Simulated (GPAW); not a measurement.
Input of a GPAW 26.7.0 run:

The input run.py:

```python
from ase import Atoms
from ase.eos import EquationOfState
from ase.io import Trajectory
from ase.units import GPa
from gpaw import GPAW, PW

atoms = Atoms(['Sb', 'Sb', 'Sb', 'Ga'],
              cell=[[0.0, 3.730595, 3.730595],
                    [3.730595, 0.0, 3.730595],
                    [3.730595, 3.730595, 0.0]],
              scaled_positions=[[0.5, 0.5, 0.5],
                                [0.75, 0.75, 0.75],
                                [0.25, 0.25, 0.25],
                                [0.0, 0.0, 0.0]],
              pbc=True)

traj = Trajectory('eos.traj', 'w')
volumes, energies = [], []
for x in [0.94, 0.96, 0.98, 1.0, 1.02, 1.04, 1.06]:
    a = atoms.copy()
    a.set_cell(atoms.cell * x**(1 / 3), scale_atoms=True)
    calc = GPAW(mode=PW(600),
                xc='LDA',
                kpts={'size': (6, 6, 6), 'gamma': True},
                occupations={'name': 'fermi-dirac', 'width': 0.05},
                nbands=38,
                convergence={'density': 1e-05, 'energy': 1e-05},
                maxiter=150,
                txt=f'eos-{x:.2f}.txt')
    a.calc = calc
    energies.append(a.get_potential_energy(force_consistent=True))
    volumes.append(a.get_volume())
    p = -a.get_stress()[:3].mean() / GPa
    calc.write(f'eos-{x:.2f}.gpw')
    traj.write(a)
    print(f'{x:.2f} {volumes[-1]:10.4f} A^3 {energies[-1]:14.6f} eV {p:9.3f} GPa', flush=True)

v0, e0, B = EquationOfState(volumes, energies, eos='birchmurnaghan').fit()
print(f'V0 = {v0:.4f} A^3, E0 = {e0:.6f} eV, B0 = {B / GPa:.2f} GPa')
```

Potentials or basis: the program's PAW data sets (release 1.2.1) made for this functional, pw.

Run with:

```console
$ OMP_NUM_THREADS=1 python run.py
```

**Question.** Predict the equilibrium volume.

**Answer.** 23.53 Å³/atom (rough: see the caveat).

**Question.** What does it give for the bulk modulus?

**Answer.** 57 GPa (rough).

Energy against volume, from the lowest point:
| volume (Å³/atom) | energy (meV/atom) |
| --- | --- |
| 24.402 | 0.00 |
| 24.922 | 8.04 |
| 25.441 | 19.27 |
| 25.960 | 33.37 |
| 26.479 | 50.08 |
| 26.998 | 69.18 |
| 27.518 | 90.43 |

Caveat: the minimum lies near or beyond the end of the volumes run. The run has no spin-orbit coupling, so splittings on Sb are missing.

The LDA equation of state behind this (4 atoms in its input) needed 6.3 min of wall time on one thread of AMD EPYC 7R43 (Zen 3). The host was shared with other jobs.
